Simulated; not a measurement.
# Si (diamond type): a single-point run

The task is a single-point run on Si (diamond type). The structure is shown as the input types it.

Computed with an electronic-structure code (DFT, LDA, all-electron PAW with datasets made for the crystal, scalar-relativistic, unless a step's input says otherwise).

**What is known from experiment.**

Silicon, diamond-cubic phase (Si-I, Fd-3m): measured properties

Q: What are the lattice dimensions?
A: X-ray diffraction at room temperature on 99.999% pure silicon compressed in helium gives a zero-pressure volume of 20.021 ± 0.001 Å³ per atom from a Vinet fit [2]. A Birch–Murnaghan fit to the same data gives about 0.01 Å³ less [2], so the choice of equation outweighs the quoted error. EXAFS on a reference crystal gives a Si–Si distance of 2.355 ± 0.003 Å [8]. A static calculation omits zero-point expansion, which enlarges the volume by roughly 0.5%; thermal expansion up to room temperature adds much less.

Q: How stiff is the crystal?
A: Phonon imaging of an undoped [100] platelet at ambient conditions gives C₁₁ = 165.7, C₁₂ = 63.9 and C₄₄ = 79.5 GPa, from a fit that leaves out the undetected fast transverse mode [6]. At 7.75 GPa the constants are 196.9, 104 and 80 GPa [6]. The ambient set implies a bulk modulus near 98 GPa, the usual value. The Vinet fit gives 101.5 ± 0.3 GPa with a pressure derivative of 3.43 ± 0.05 [2]; this derivative is unusually low (about 4.2 is usual), and since the two parameters are correlated, they are best used together. For the third-order combination C₁₁₁ + 2C₁₁₂, phonon imaging gives −1860 GPa, beside −1854 and −1729 GPa quoted from earlier experiments [6].

Q: What is the band gap?
A: The indirect optical gap is 1.1230 ± 0.0023 eV at 293 K, measured by transmittance on a non-irradiated, high-resistivity phosphorus-doped crystal [1]. It is the intercept of a straight line fitted to the square root of the absorption coefficient between 1.2 and 1.3 eV [1], so it still contains phonon and exciton energies. Electron–phonon coupling places the gap below that of a static lattice: zero-point motion lowers it by roughly 0.06 eV, and warming to room temperature by roughly another 0.05 eV.

Q: What other spectroscopic values are there?
A: Second-derivative ellipsometry at room temperature places the E₁ and E₂ critical points at 3.4 and 4.3 eV; the silicon wafer lay under a suboxide layer, and the source assigns both features to the wafer [4]. The refractive index, derived from reflectance, is 3.476 ± 0.014 at 1543 nm and 3.441 ± 0.025 at 2140 nm [3]. At 2504 and 3011 nm it is 3.31 and 3.30, each ± 0.16 [3]; this apparent drop lies within the error and should not be read as dispersion. The Raman line of a silicon substrate beneath ReS₂ lies at 520.7 cm⁻¹ at room temperature [5]. In photoemission from clean p-type Si(100), the Si 2p level lies 98.90 ± 0.05 eV below the valence-band edge, which was found by linear extrapolation [7].

Q: Up to what pressure does this phase persist?
A: On compression in helium at room temperature, diffraction peaks of the β-tin and Imma phases appear at 13.1 GPa, alongside those of the diamond phase [2]. This is an onset on loading, and the equilibrium transition pressure may be lower.

Sources

[1] "Influence of radiation damage on the absorption of near-infrared light in silicon" (2019, arXiv:1905.03874)
[2] "Quasi-hydrostatic equation of state of silicon up to 1 megabar at ambient temperature" (2019, doi:10.1038/s41598-019-51931-1)
[3] "Tunable Optical Coherence Tomography in the Infrared Range Using Visible Photons" (2017, arXiv:1710.02343)
[4] "Investigation of physical and electrical properties of a suboxide layer at Si/Si-hexafluoride interface" (2024, doi:10.1038/s41598-024-63377-1)
[5] "Raman vibrational spectra of bulk to monolayer ReS2 with lower symmetry" (2015, arXiv:1502.02835)
[6] "Equation of State, Stability, Anisotropy and Nonlinear Elasticity of Diamond-Cubic (ZB) Silicon by Phonon Imaging at High Pressure" (2010, arXiv:1007.2730)
[7] "Effects of Annealing Ambient on the Characteristics of LaAlO3 Films Grown by Atomic Layer Deposition" (2017, doi:10.1186/s11671-017-1889-z)
[8] "High resolution scanning tunnelling microscopy and extended x-ray-absorption fine structure study of the (533) silicide structure on Cu(001)" (2013, arXiv:1308.2076)

This is context; the session makes no direct comparison.

**1. The structure to begin with**

It takes space group Fd-3m (No. 227, cubic). Conventional cell: a = 4.139 Å, b = 4.139 Å, c = 4.139 Å, α = 90.00°, β = 90.00°, γ = 90.00°. Around Si (site symmetry -43m) lie 4 Si at 1.79 Å.

Structure file:

```
Si
1.0
     0.00000    2.06971    2.06971
     2.06971    0.00000    2.06971
     2.06971    2.06971    0.00000
Si
2
Direct
  0.87500 0.87500 0.87500
  0.12500 0.12500 0.12500
```

**2. The calculation**

input.yaml

```yaml
crystal:
  lattice:
    - [0.0, 2.0697102901, 2.0697102901]
    - [2.0697102901, 0.0, 2.0697102901]
    - [2.0697102901, 2.0697102901, 0.0]
  atoms:
    - { symbol: Si, position: [-0.125, -0.125, -0.125] }
    - { symbol: Si, position: [0.125, 0.125, 0.125] }
kpoints:
  mp_grid: { grid: [13, 13, 13] }
scf:
  occupations: { method: fixed }
  max_iter: 60
hamiltonian:
  xc: lda
  pseudopotentials: { kind: all_electron, datasets: crystal }
output:
  forces: true
  stress: true
  eigenvalues: true
```

Started as:

```sh
$ dft run input.yaml --threads 1 --pin off --max-ram 2048MiB --backend cpu --events-out ev --progress --plain --runs-dir out
```

Standard output, shortened:

```text
[...]
Pseudopotentials: kind: all_electron
Pseudopotential: Si, paw, valence charge 12, recommended cutoff 380 eV (normal), Koelling and Harmon's equation, gaussian nucleus
Functional definition: SPW92
[...]
davidson cushion auto → on  (no smearing: the cushion is to keep the highest requested band from converging to the state above it; pin scf.eigensolver.cushion to override)
Crystal: 2 atoms, lattice volume = 17.732 Å³
Basis set: ecut = 380 eV, 307 PW (Γ)
Bands: 8, of which v1, the nominal top of the filled ones, is band 4 counted from 1 (3 counted from 0)
Symmetry: 48 space group operations
Space group: Fd-3m (ITA 227), of the structure as read, at distance tolerance 2.6e-5 Å
k-points: 84 of 2197
[...]
SCF iter   1: F=—  HF=-15718.685377 eV  |F-HF|=—  |Δ(HF+E_count)|=         —  Δρ=1.17e-1  dr2=1.90e0  ethr=2.20e-2  ⟨swp⟩=3.0  Hψ=5340  notcnv=0
[...]
SCF iter   6: F=-15717.665801 eV  HF=-15717.665801 eV  |F-HF|=1.31e-8  |Δ(HF+E_count)|=   1.55e-6  Δρ=8.50e-6  dr2=2.08e-9  ethr=2.38e-8  ⟨swp⟩=2.8  Hψ=1795  notcnv=0
[...]
SCF converged after 6 iterations
Free energy (F): -15717.665800 eV
[...]
E sigma→0 (E₀):  -15717.665800 eV
Past the cutoff: the bands carry plane waves up to 1.75 times it, of which those up to 1.5 times it add -0.000190 eV an atom, each by itself; the spheres take 0.000156 eV an atom off the energy for waves past 1.75 times it
By the cutoff:   a pressure is off by up to 0.012 GPa (1.2 times the spheres' own share and the shells' term, over an atom's volume, and 0.004 GPa: a bound that held against runs at twice the plane waves)
Past the cutoffs: a stress includes 0.0041 GPa for waves and charges beyond them, in addition to the slope of what the spheres take
In the spheres:  the bands' charges fall short by 7.1e-8 e at most (sound up to 1e-3), those of shells solved beside the bands by 6.9e-8 e (sound up to 5e-4)
Fermi energy:    21.281165 eV
[...]
  The terms above E_closure are by the made datasets' own strengths, without shells solved beside the bands.
--- Forces (eV/Å), atoms counted from 1 ---
  atom   1  Si    -0.00000000     0.00000000     0.00000000
  atom   2  Si    -0.00000000     0.00000000     0.00000000
[...]
--- Stress (GPa, compression-positive) ---
      353.361830      -0.000000       0.000000
       -0.000000     353.361830       0.000000
        0.000000       0.000000     353.361830
  P = ⅓ Tr σ = 353.3618 GPa (3533.618 kbar)
  It holds what live shells' own plane waves past their cutoff add
--- Band table (eV; the first three rows and the last of 84) ---
  k-point 0: bands = ["1.5369", "21.2530", "21.2530", "21.2530", "23.6342", "23.6342"]
[...]
```

It took 4.4 s on 1 thread of Arm Neoverse V1, shared host; peak memory 0.31 GiB.

**3. Can this be trusted?**

The run converged and reported no error, with warnings (band overlap at count, crystal datasets made, metallic iterate). It gives a pressure of 353 GPa, which is large; a structure far from rest gives such values too, whatever the setting.

The suspect setting: scf.occupations.method is fixed; scf.occupations.width is missing. The risk: fixed occupations where they can't hold. The run converged, but that does not make its result sound.

The test: set scf.occupations.method to fermi_dirac and scf.occupations.width to 0.1.

**4. Second run, to compare**

Besides the cure, the input differs in scf.max_iter.

input.yaml, as its differences from that of step 2:

```diff
@@ -11,4 +11,3 @@
 scf:
-  occupations: { method: fixed }
-  max_iter: 60
+  occupations: { method: fermi_dirac, width: 0.1 }
 hamiltonian:
```

Started as:

```sh
$ dft run input.yaml --threads 1 --pin off --max-ram 2048MiB --backend cpu --events-out ev --progress --plain --runs-dir out
```

The main lines of its log:

```text
[...]
Basis set: ecut = 380 eV, 307 PW (Γ)
[...]
k-points: 84 of 2197
[...]
SCF iter   1: F=—  HF=-15718.749954 eV  |F-HF|=—  |Δ(HF+E_count)|=         —  Δρ=1.12e-1  dr2=1.74e0  ethr=2.00e-2  ⟨swp⟩=3.1  Hψ=4753  notcnv=0
preconditioner: auto → none  [metal: Δε(μ)=0.120 eV  Ē_g=13.581 eV  σ=0.100 eV  W_gap=0.29  n_scr=0 (ndim 8)  ℏωp=24.9 eV  f_vac=0.000  D(μ)=0.38/eV (n_scr^D=0)]
[...]
SCF iter   2: F=—  HF=-15717.935236 eV  |F-HF|=—  |Δ(HF+E_count)|=   8.15e-1  Δρ=3.80e-2  dr2=1.48e-1  ethr=1.89e-3  ⟨swp⟩=2.1  Hψ=2674  notcnv=0  defer=3
[...]
SCF iter   6: F=—  HF=-15717.829821 eV  |F-HF|=—  |Δ(HF+E_count)|=   1.73e-6  Δρ=4.21e-5  dr2=6.56e-8  ethr=1.35e-8  ⟨swp⟩=2.3  Hψ=1065  notcnv=0
SCF iter   7: F=-15717.829821 eV  HF=-15717.829821 eV  |F-HF|=3.57e-10  |Δ(HF+E_count)|=   3.43e-8  Δρ=2.65e-6  dr2=6.63e-10  ethr=8.19e-10  ⟨swp⟩=2.2  Hψ=1060  notcnv=0
[...]
SCF converged after 7 iterations
Free energy (F): -15717.829821 eV
[...]
E sigma→0 (E₀):  -15717.822172 eV
[...]
Fermi energy:    20.245177 eV
[...]
  P = ⅓ Tr σ = 346.6380 GPa (3466.380 kbar)
[...]
```

Wall time 4.2 s (1 thread of Arm Neoverse V1, shared host); peak memory 0.31 GiB.

| run | ending | energy change | pressure (GPa) | gap (eV) | force (eV/Å) | cycles | time |
| --- | --- | --- | --- | --- | --- | --- | --- |
| first try | converged | +78.2 meV/atom (σ→0) | 353.4 | 0.00 | 0.00 | 6 | 4.4 s |
| second try | converged | 0 | 346.6 | 0.00 | 0.00 | 7 | 4.2 s |

**5. Results**

| quantity | value |
| --- | --- |
| first try | converged, 6 SCF cycles |
| fault in the input | fixed occupations where they can't hold |
| second try | converged, 7 SCF cycles |
| total energy | -15717.8298 eV |
| pressure | 346.64 GPa |
| gap on the mesh | none (metal on this mesh) |
| largest force | 0.000 eV/Å |

What this shows: Both runs converge, but the first lies +78.2 meV/atom from the second; on mending, the pressure goes from 353.4 to 346.6 GPa. Only the second answers the question as it was meant. The structure is not at rest: the sound run finds 347 GPa, so these are no properties of the relaxed crystal. 
